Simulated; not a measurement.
# H: stiffness from strained cells, part 2 of 4

Aim: the elastic tensor from the stress of slightly strained cells, and the moduli that follow. Runs: cell and atoms relaxed (PAW); reference run (PAW); cell relaxed at 20 GPa (PAW); at 20 GPa (PAW).

DFT LDA. Earlier steps stand in the parts before.

**4. Reference run, PAW**

The input, input.yaml:

```yaml
crystal:
  lattice:
    - [-1.41317492948, 1.41317492948, 1.93150864513]
    - [1.41317492948, -1.41317492948, 1.93150864513]
    - [1.41317492948, 1.41317492948, -1.93150864513]
  atoms:
    - { symbol: H, position: [0.900202796869, 0.900202796869, 0.0] }
    - { symbol: H, position: [0.099797203131, 0.099797203131, 0.0] }
kpoints:
  mp_grid: { grid: [10, 10, 10] }
scf:
  occupations: { method: fixed }
hamiltonian:
  xc: lda
  pseudopotentials: { kind: paw }
elastic:
  mode: relaxed_ion
  stencil: four_point
  amplitude: 0.003
```

Launch:

```bash
$ dft run input.yaml --threads 1 --pin off --max-ram 2560MiB --backend cpu --events-out ev --progress --plain --runs-dir out
```

Standard output:

```text
Engine: dft
Pseudopotentials: kind: paw
Pseudopotential: H, paw, valence charge 1, recommended cutoff 420 eV (normal), H.paw
Functional definition: SPW92
  exchange = slater_x
  correlation = pw_c
Crystal: 2 atoms, lattice volume = 15.429 Å³
Basis set: ecut = 420 eV, 315 PW (Γ)
Bands: 5, of which v1, the nominal top of the filled ones, is band 1 counted from 1 (0 counted from 0)
Symmetry: 16 space group operations
Space group: I4/mmm (ITA 139), of the structure as read, at distance tolerance 2.5e-5 Å
k-points: 102 of 1000
Non-local potential: H, projectors of the file, l = 0: 2, l = 1: 1
PAW form: soft (Blöchl's): semilocal exchange-correlation on the pseudo side does not see the compensation charge
PAW one-centre angular grid: H, 110 points (default); XC on 64 Gauss nodes
Initial density: superposition of atomic densities (neutral atoms: chi_scale 0, normalization atom), corrected by the library's trained network
Initial wavefunctions: pseudopotential atomic-orbital guess
Functional: x = slater, c = lda
SCF iter   1: F=—  HF=-31.070807 eV  |F-HF|=—  |Δ(HF+E_count)|=         —  Δρ=8.95e-3  dr2=8.35e-3  ethr=1.77e-3  ⟨swp⟩=3.2  Hψ=3692  notcnv=0  defer=200
preconditioner: auto → none  [insulator: Δε(μ)=7.072 eV  Ē_g=18.530 eV  n_scr=0 (ndim 8)  ℏωp=13.4 eV  f_vac=0.000  ε∞_Penn≈1.5]
SCF iter   2: F=—  HF=-31.068049 eV  |F-HF|=—  |Δ(HF+E_count)|=   2.76e-3  Δρ=3.13e-3  dr2=9.81e-4  ethr=4.18e-4  ⟨swp⟩=1.0  Hψ=1326  notcnv=0  defer=30
SCF iter   3: F=—  HF=-31.067689 eV  |F-HF|=—  |Δ(HF+E_count)|=   3.60e-4  Δρ=2.17e-4  dr2=2.80e-6  ethr=4.90e-5  ⟨swp⟩=2.3  Hψ=672  notcnv=0  defer=137
SCF iter   4: F=—  HF=-31.067690 eV  |F-HF|=—  |Δ(HF+E_count)|=   8.54e-7  Δρ=4.37e-5  dr2=2.01e-7  ethr=1.40e-7  ⟨swp⟩=2.0  Hψ=612  notcnv=0
SCF iter   5: F=—  HF=-31.067690 eV  |F-HF|=—  |Δ(HF+E_count)|=   8.00e-8  Δρ=3.92e-6  dr2=1.84e-9  ethr=1.01e-8  ⟨swp⟩=1.5  Hψ=563  notcnv=0
SCF iter   6: F=—  HF=-31.067690 eV  |F-HF|=—  |Δ(HF+E_count)|=  6.34e-10  Δρ=1.33e-7  dr2=2.00e-12  ethr=9.20e-11  ⟨swp⟩=1.7  Hψ=578  notcnv=0
SCF iter   7: F=-31.067690 eV  HF=-31.067690 eV  |F-HF|=7.11e-15  |Δ(HF+E_count)|=  6.71e-13  Δρ=3.10e-9  dr2=1.08e-15  ethr=1.00e-12  ⟨swp⟩=4.1  Hψ=1172  notcnv=0
SCF 1 converged in 7 iterations: F = -31.067690 eV  dr2 = 1.08e-15
relax step   1: F+E_penalty+E_count = -31.06768982 eV  Δ(F+E_penalty+E_count) = +0.000e0 eV  max|allowed force component| = 6.290e-4 eV/Å  Δτ_max = 0.0000 Å  (7 SCF iters, accepted)
Initial density: handed on by an earlier stage of this run
Initial wavefunctions: pseudopotential atomic-orbital guess (no wavefunctions were taken with the density)
iter 1 solved again at ethr=2.25e-7 eV; its pass at ethr=3.10e-3 eV (dr2=4.49e-6 eV) is discarded
SCF iter   1: F=—  HF=-31.067690 eV  |F-HF|=—  |Δ(HF+E_count)|=         —  Δρ=7.72e-6  dr2=4.93e-9  ethr=2.25e-7  ⟨swp⟩=2.0  Hψ=5055  notcnv=0  defer=200
preconditioner: auto → none  [insulator: Δε(μ)=7.185 eV  Ē_g=18.607 eV  n_scr=0 (ndim 8)  ℏωp=13.4 eV  f_vac=0.000  ε∞_Penn≈1.5]
SCF iter   2: F=—  HF=-31.067690 eV  |F-HF|=—  |Δ(HF+E_count)|=   6.18e-9  Δρ=3.07e-6  dr2=7.03e-10  ethr=2.47e-10  ⟨swp⟩=1.0  Hψ=510  notcnv=0
SCF iter   3: F=—  HF=-31.067690 eV  |F-HF|=—  |Δ(HF+E_count)|=  2.30e-10  Δρ=2.48e-7  dr2=3.06e-12  ethr=3.52e-11  ⟨swp⟩=1.5  Hψ=559  notcnv=0
SCF iter   4: F=-31.067690 eV  HF=-31.067690 eV  |F-HF|=2.49e-14  |Δ(HF+E_count)|=  4.30e-13  Δρ=1.16e-8  dr2=5.22e-15  ethr=1.00e-12  ⟨swp⟩=3.5  Hψ=967  notcnv=0
SCF 2 converged in 4 iterations: F = -31.067690 eV  dr2 = 5.22e-15
relax step   2: F+E_penalty+E_count = -31.06768983 eV  Δ(F+E_penalty+E_count) = -6.384e-9 eV  max|allowed force component| = 2.902e-5 eV/Å  Δτ_max = 0.0000 Å  (4 SCF iters, accepted)
iter 1 solved again at ethr=2.11e-7 eV; its pass at ethr=3.10e-3 eV (dr2=4.22e-6 eV) is discarded
SCF iter   1: F=—  HF=-31.067690 eV  |F-HF|=—  |Δ(HF+E_count)|=         —  Δρ=1.96e-8  dr2=1.01e-14  ethr=2.11e-7  ⟨swp⟩=2.0  Hψ=5055  notcnv=0  defer=200
eigensolver tolerance schedule: the retry pair's looser diagonalisation over-reported the residual by 418845648.98 of it (diagonalisation noise at an unbounded share of the residual, at the tolerance the schedule requests for it); recorded, not acted on — ethr = c·dr2/N_el stays at c = 1.0e-1
SCF iter   2: F=—  HF=-31.067690 eV  |F-HF|=—  |Δ(HF+E_count)|=   3.30e-9  Δρ=2.05e-8  dr2=1.35e-14  ethr=1.00e-12  ⟨swp⟩=5.2  Hψ=2359  notcnv=0
SCF iter   3: F=-31.067690 eV  HF=-31.067690 eV  |F-HF|=0.00e0  |Δ(HF+E_count)|=    0.00e0  Δρ=1.56e-8  dr2=7.52e-15  ethr=1.00e-12  ⟨swp⟩=1.0  Hψ=1224  notcnv=0
SCF 3 converged in 3 iterations: F = -31.067690 eV  dr2 = 7.52e-15
Crystal: 2 atoms, lattice volume = 15.337 Å³
Basis set: ecut = 420 eV, 307 PW (Γ)
Symmetry: 8 space group operations
k-points: 171 of 1000
iter 1 solved again at ethr=1.05e-5 eV; its pass at ethr=3.10e-3 eV (dr2=2.11e-4 eV) is discarded
SCF iter   1: F=—  HF=-31.067702 eV  |F-HF|=—  |Δ(HF+E_count)|=         —  Δρ=1.40e-3  dr2=1.67e-4  ethr=1.05e-5  ⟨swp⟩=1.1  Hψ=8293  notcnv=0  defer=338
preconditioner: auto → none  [insulator: Δε(μ)=7.143 eV  Ē_g=18.641 eV  n_scr=0 (ndim 8)  ℏωp=13.4 eV  f_vac=0.000  ε∞_Penn≈1.5]
SCF iter   2: F=—  HF=-31.067672 eV  |F-HF|=—  |Δ(HF+E_count)|=   3.03e-5  Δρ=5.95e-4  dr2=2.88e-5  ethr=8.33e-6  ⟨swp⟩=1.0  Hψ=855  notcnv=0  defer=6
SCF iter   3: F=—  HF=-31.067669 eV  |F-HF|=—  |Δ(HF+E_count)|=   2.25e-6  Δρ=4.77e-5  dr2=2.12e-7  ethr=1.44e-6  ⟨swp⟩=1.3  Hψ=903  notcnv=0
SCF iter   4: F=—  HF=-31.067670 eV  |F-HF|=—  |Δ(HF+E_count)|=   7.38e-8  Δρ=8.71e-7  dr2=8.39e-11  ethr=1.06e-8  ⟨swp⟩=1.0  Hψ=858  notcnv=0
SCF iter   5: F=—  HF=-31.067670 eV  |F-HF|=—  |Δ(HF+E_count)|=  1.99e-10  Δρ=2.00e-7  dr2=2.32e-12  ethr=4.20e-12  ⟨swp⟩=2.0  Hψ=1026  notcnv=0
SCF iter   6: F=-31.067670 eV  HF=-31.067670 eV  |F-HF|=7.11e-15  |Δ(HF+E_count)|=  4.62e-14  Δρ=1.61e-8  dr2=2.39e-14  ethr=1.00e-12  ⟨swp⟩=3.7  Hψ=1664  notcnv=0
SCF 4 converged in 6 iterations: F = -31.067670 eV  dr2 = 2.39e-14
relax step   1: F+E_penalty+E_count = -31.06766957 eV  Δ(F+E_penalty+E_count) = +0.000e0 eV  max|allowed force component| = 2.289e-4 eV/Å  Δτ_max = 0.0000 Å  (6 SCF iters, accepted)
[... from here on, the SCF cycles and remarks between the steps are left out ...]
relax step   2: F+E_penalty+E_count = -31.06766957 eV  Δ(F+E_penalty+E_count) = -8.485e-10 eV  max|allowed force component| = 1.127e-7 eV/Å  Δτ_max = 0.0000 Å  (3 SCF iters, accepted)
relax step   1: F+E_penalty+E_count = -31.06768431 eV  Δ(F+E_penalty+E_count) = +0.000e0 eV  max|allowed force component| = 7.289e-5 eV/Å  Δτ_max = 0.0000 Å  (6 SCF iters, accepted)
relax step   2: F+E_penalty+E_count = -31.06768431 eV  Δ(F+E_penalty+E_count) = -8.587e-11 eV  max|allowed force component| = 3.304e-6 eV/Å  Δτ_max = 0.0000 Å  (3 SCF iters, accepted)
relax step   1: F+E_penalty+E_count = -31.06765779 eV  Δ(F+E_penalty+E_count) = +0.000e0 eV  max|allowed force component| = 1.720e-4 eV/Å  Δτ_max = 0.0000 Å  (6 SCF iters, accepted)
relax step   1: F+E_penalty+E_count = -31.06767516 eV  Δ(F+E_penalty+E_count) = +0.000e0 eV  max|allowed force component| = 5.513e-5 eV/Å  Δτ_max = 0.0000 Å  (5 SCF iters, accepted)
relax step   2: F+E_penalty+E_count = -31.06767516 eV  Δ(F+E_penalty+E_count) = -4.900e-11 eV  max|allowed force component| = 2.450e-6 eV/Å  Δτ_max = 0.0000 Å  (3 SCF iters, accepted)
relax step   1: F+E_penalty+E_count = -31.06767055 eV  Δ(F+E_penalty+E_count) = +0.000e0 eV  max|allowed force component| = 5.404e-5 eV/Å  Δτ_max = 0.0000 Å  (6 SCF iters, accepted)
iter 1 solved again at ethr=1.00e-12 eV; its pass at ethr=3.10e-3 eV (dr2=8.85e-12 eV) is discarded
SCF iter   1: F=—  HF=-31.067671 eV  |F-HF|=—  |Δ(HF+E_count)|=         —  Δρ=3.32e-7  dr2=9.08e-12  ethr=1.00e-12  ⟨swp⟩=1.0  Hψ=7442  notcnv=0
SCF iter   2: F=—  HF=-31.067671 eV  |F-HF|=—  |Δ(HF+E_count)|=  2.89e-12  Δρ=1.30e-7  dr2=1.26e-12  ethr=4.54e-13 (applied; sched 1.00e-12)  ⟨swp⟩=1.0  Hψ=855  notcnv=0
SCF iter   3: F=-31.067671 eV  HF=-31.067671 eV  |F-HF|=1.07e-14  |Δ(HF+E_count)|=  3.98e-13  Δρ=7.05e-9  dr2=3.17e-15  ethr=1.00e-12  ⟨swp⟩=2.2  Hψ=2377  notcnv=0
SCF 69 converged in 3 iterations: F = -31.067671 eV  dr2 = 3.17e-15
relax step   2: F+E_penalty+E_count = -31.06767055 eV  Δ(F+E_penalty+E_count) = -4.707e-11 eV  max|allowed force component| = 2.402e-6 eV/Å  Δτ_max = 0.0000 Å  (3 SCF iters, accepted)
iter 1 solved again at ethr=1.00e-12 eV; its pass at ethr=3.10e-3 eV (dr2=3.28e-15 eV) is discarded
SCF iter   1: F=—  HF=-31.067671 eV  |F-HF|=—  |Δ(HF+E_count)|=         —  Δρ=7.06e-9  dr2=3.17e-15  ethr=1.00e-12  ⟨swp⟩=1.0  Hψ=7442  notcnv=0
SCF iter   2: F=-31.067671 eV  HF=-31.067671 eV  |F-HF|=3.55e-15  |Δ(HF+E_count)|=  3.20e-14  Δρ=3.60e-9  dr2=7.29e-16  ethr=1.00e-12  ⟨swp⟩=2.5  Hψ=1461  notcnv=0
SCF 70 converged in 2 iterations: F = -31.067671 eV  dr2 = 7.29e-16
SCF converged after 3 iterations
Free energy (F): -31.067690 eV
Harris-Foulkes:  -31.067690 eV  (|F-HF|=0.00e0)
Internal energy: -31.067690 eV  (E = F + TS)
E sigma→0 (E₀):  -31.067690 eV
Fermi energy:    -6.143174 eV
--- Per-component energies (eV) ---
  E_band       = -15.731962
  E_kinetic    = 25.875101
  E_local      = -35.776192  (includes V_loc(G=0)·N_el)
  E_nonlocal   = 3.146842
  E_hartree    = 7.141195
  E_xc         = -16.847508
  E_vxc        = -21.996575  (∫ρ·V_xc dr)
  E_paw        = -0.985928  (= ΣΔE_a)
  E_vpaw       = -1.261157  (= ΣTr[D̂ρ^β])
  E_aug_tail   = -0.002370  (compensation charges beyond the density's cutoff)
  E_ewald      = -13.618830
  E_smearing   = -0.000000  (= −TS)
  E_closure    = 0.000000  (closes the sum)
  Σ components = -31.067690   (vs F -31.067690, Δ=0.00e0)
--- Forces (eV/Å), atoms counted from 1 ---
  atom   1  H     -0.00000000    -0.00000000    -0.00002904
  atom   2  H      0.00000000    -0.00000000     0.00002904
  max |Σ_I F_I| component: 1.73e-18 eV/Å
--- Stress (GPa, compression-positive) ---
       -0.031958       0.000000       0.000000
        0.000000      -0.031958      -0.000000
        0.000000      -0.000000      -0.021185
  P = ⅓ Tr σ = -0.0284 GPa (-0.284 kbar)
--- Band table (eV; the first three rows and the last of 102) ---
  k-point 0: bands = ["-10.9377", "10.3589", "12.8904", "21.1889", "21.1889"]
  k-point 1: bands = ["-10.6616", "9.5629", "12.1017", "19.2172", "20.2320"]
  k-point 2: bands = ["-9.8686", "7.8886", "10.5684", "16.8204", "17.6623"]
  k-point 101: bands = ["-6.1432", "1.5853", "9.4435", "12.1521", "12.1521"]
--- Elastic constants: 4 strain directions × 4 members + reference (group order 16) ---
  dense FFT box of the reference and of every strained cell: 20×20×20
  strains applied: 11, 33, 23, 12; error gains: componentwise 1.00 (the most a stress slope's error grows in a printed constant), spectral 1.41 (1 for all six strains in a standard setting)
  reference relaxed by the batch: 2 steps; max|allowed force component| 6.29e-4 eV/Å at the deck's positions, 2.90e-5 at the last accepted step, 2.90e-5 by the solve of record
  largest displacement 9.7e-6 Å; the constants are those of the deck's cell at these positions:
  atoms:
    - { symbol: H, position: [0.900200285566447, 0.900200285566447, 2.661794972555488e-37] }
    - { symbol: H, position: [0.099799714433553, 0.099799714433553, -2.661794972555488e-37] }
  C = ∂σ_k/∂η_j (tension-positive GPa; Voigt order 11 22 33 23 13 12):
        11.736      0.519      3.816     -0.000      0.000     -0.000
         0.519     11.736      3.816      0.000      0.000     -0.000
         3.854      3.854      9.596      0.000      0.000      0.000
         0.000      0.000      0.000      5.785      0.000      0.000
         0.000      0.000      0.000      0.000      5.785     -0.000
         0.000      0.000      0.000      0.000      0.000      2.996
  reference stress σ⁰ (GPa):      0.032      0.032      0.021      0.000     -0.000     -0.000
  C* (energy form; C + prestress term) asymmetry max|C*_kj − C*_jk| = 2.715e-2 GPa — a small one proves nothing (zero by symmetry where the batch's group is 432, −43m or m−3m); a large one is finite-difference/SCF noise where every solve meets its electron count
  moduli (Voigt/Reuss/Hill, GPa): K = 5.49/5.47/5.48   G = 4.57/4.06/4.32   E = 10.26   ν = 0.188
  mechanically stable: yes (min eigenvalue of sym C = 3.00 GPa)
  the stresses are not corrected for the forces that the relaxations left standing (`elastic.f_tol`)
  strain η (Voigt 11):  stress-route row diagonal C_11 = 11.74 GPa, energy-path curvature d²(F+E_count+ΔE)/dδ²/Ω₀ = 11.76 GPa
    cells at ±δ against ±2δ: C31 3.83 and 3.77 GPa, apart by 0.54 % of the column's largest entry
         δ    σ_11 (GPa)             F (eV)   n_scf  n_hpsi   n_pw
    -6.000e-3      -0.0380         -31.0676696       2   10495    316   relax 2 steps, max|allowed force component| 1.13e-7 eV/Å
    -3.000e-3      -0.0021         -31.0676843       2   10519    316   relax 2 steps, max|allowed force component| 3.30e-6 eV/Å
     3.000e-3       0.0684         -31.0676578       2   10522    316   relax 2 steps, max|allowed force component| 7.66e-6 eV/Å
     6.000e-3       0.1036         -31.0676319       2   10528    319   relax 2 steps, max|allowed force component| 1.21e-5 eV/Å
  strain η (Voigt 33):  stress-route row diagonal C_33 = 9.60 GPa, energy-path curvature d²(F+E_count+ΔE)/dδ²/Ω₀ = 9.93 GPa
    cells at ±δ against ±2δ: C33 9.62 and 9.67 GPa, apart by 0.62 % of the column's largest entry
         δ    σ_33 (GPa)             F (eV)   n_scf  n_hpsi   n_pw
    -6.000e-3      -0.0374         -31.0676855       2    6299    316   relax 4 steps, max|allowed force component| 9.17e-8 eV/Å
    -3.000e-3      -0.0076         -31.0676949       2    6304    316   relax 3 steps, max|allowed force component| 2.71e-5 eV/Å
     3.000e-3       0.0501         -31.0676835       2    6302    323   relax 3 steps, max|allowed force component| 2.15e-5 eV/Å
     6.000e-3       0.0787         -31.0676606       2    6312    323   relax 5 steps, max|allowed force component| 4.32e-7 eV/Å
  strain η (Voigt 23):  stress-route row diagonal C_44 = 5.79 GPa, energy-path curvature d²(F+E_count+ΔE)/dδ²/Ω₀ = 5.88 GPa
    cells at ±δ against ±2δ: C44 5.78 and 5.76 GPa, apart by 0.34 % of the column's largest entry
         δ    σ_23 (GPa)             F (eV)   n_scf  n_hpsi   n_pw
    -6.000e-3      -0.0346         -31.0676711       2   17096    317   relax 6 steps, max|allowed force component| 2.60e-5 eV/Å
    -3.000e-3      -0.0173         -31.0676872       2   17112    316   relax 4 steps, max|allowed force component| 3.00e-5 eV/Å
     3.000e-3       0.0173         -31.0676872       2   17168    316   relax 4 steps, max|allowed force component| 3.00e-5 eV/Å
     6.000e-3       0.0346         -31.0676711       2   17094    317   relax 6 steps, max|allowed force component| 2.59e-5 eV/Å
  strain η (Voigt 12):  stress-route row diagonal C_66 = 3.00 GPa, energy-path curvature d²(F+E_count+ΔE)/dδ²/Ω₀ = 2.96 GPa
    cells at ±δ against ±2δ: C66 2.99 and 2.99 GPa, apart by 0.13 % of the column's largest entry
         δ    σ_12 (GPa)             F (eV)   n_scf  n_hpsi   n_pw
    -6.000e-3      -0.0179         -31.0676705       2   10513    316   relax 2 steps, max|allowed force component| 2.40e-6 eV/Å
    -3.000e-3      -0.0090         -31.0676752       2   10427    316   relax 2 steps, max|allowed force component| 2.45e-6 eV/Å
     3.000e-3       0.0090         -31.0676752       2   10421    316   relax 2 steps, max|allowed force component| 2.45e-6 eV/Å
     6.000e-3       0.0179         -31.0676705       2   10519    316   relax 2 steps, max|allowed force component| 2.40e-6 eV/Å
```

Run time: 40 s. Hardware: 1 thread of Arm Neoverse V2, shared host; peak memory 0.27 GiB.

C in GPa (Voigt order xx, yy, zz, yz, xz, xy):

```
11.7  0.5  3.8  0.0  0.0  0.0
 0.5 11.7  3.8  0.0  0.0  0.0
 3.8  3.8  9.6  0.0  0.0  0.0
 0.0  0.0  0.0  5.8  0.0  0.0
 0.0  0.0  0.0  0.0  5.8  0.0
 0.0  0.0  0.0  0.0  0.0  3.0
```

**5. Cell relaxed at 20 GPa, PAW**

Changes to input.yaml since step 4:

```diff
@@ -15,5 +15,12 @@
   pseudopotentials: { kind: paw }
-elastic:
-  mode: relaxed_ion
-  stencil: four_point
-  amplitude: 0.003
+relax:
+  f_tol: 0.002
+  max_steps: 80
+  cell: { p_target: 20 }
+output:
+  forces: true
+  stress: true
+  write_density: true
+  write_potential: true
+  elf: true
+  volumetric_format: npy
```

Launch:

```bash
$ dft run input.yaml --threads 1 --pin off --max-ram 2560MiB --backend cpu --events-out ev --progress --plain --runs-dir out
```

Standard output, cut to the lines that bear on the results:

```text
[...]
[... 3 set-up lines as earlier in the session ...]
[...]
Crystal: 2 atoms, lattice volume = 15.429 Å³
Basis set: ecut = 420 eV, 315 PW (Γ)
Bands: 5, of which v1, the nominal top of the filled ones, is band 1 counted from 1 (0 counted from 0)
[... 1 set-up line as earlier in the session ...]
[...]
relax step   6: F+E_penalty+E_count = -30.82105638 eV  Δ(F+E_penalty+E_count) = +6.198e-2 eV  max|allowed force component| = 3.054e-2 eV/Å  Δτ_max = 0.0036 Å  P = +19.927 GPa  Ω = 7.656 Å³  energy of the carried Pulay correction = +1.740e-2 eV  (5 SCF iters, dr2 threshold 2.00e-7 eV, accepted)
[...]
SCF iter   3: F=-30.824134 eV  HF=-30.824134 eV  |F-HF|=7.18e-10  |Δ(HF+E_count)|=   4.36e-6  Δρ=8.25e-6  dr2=2.30e-9  ethr=1.00e-8  ⟨swp⟩=5.0  Hψ=1631  notcnv=0
[...]
```

[end of part 2 of 4]
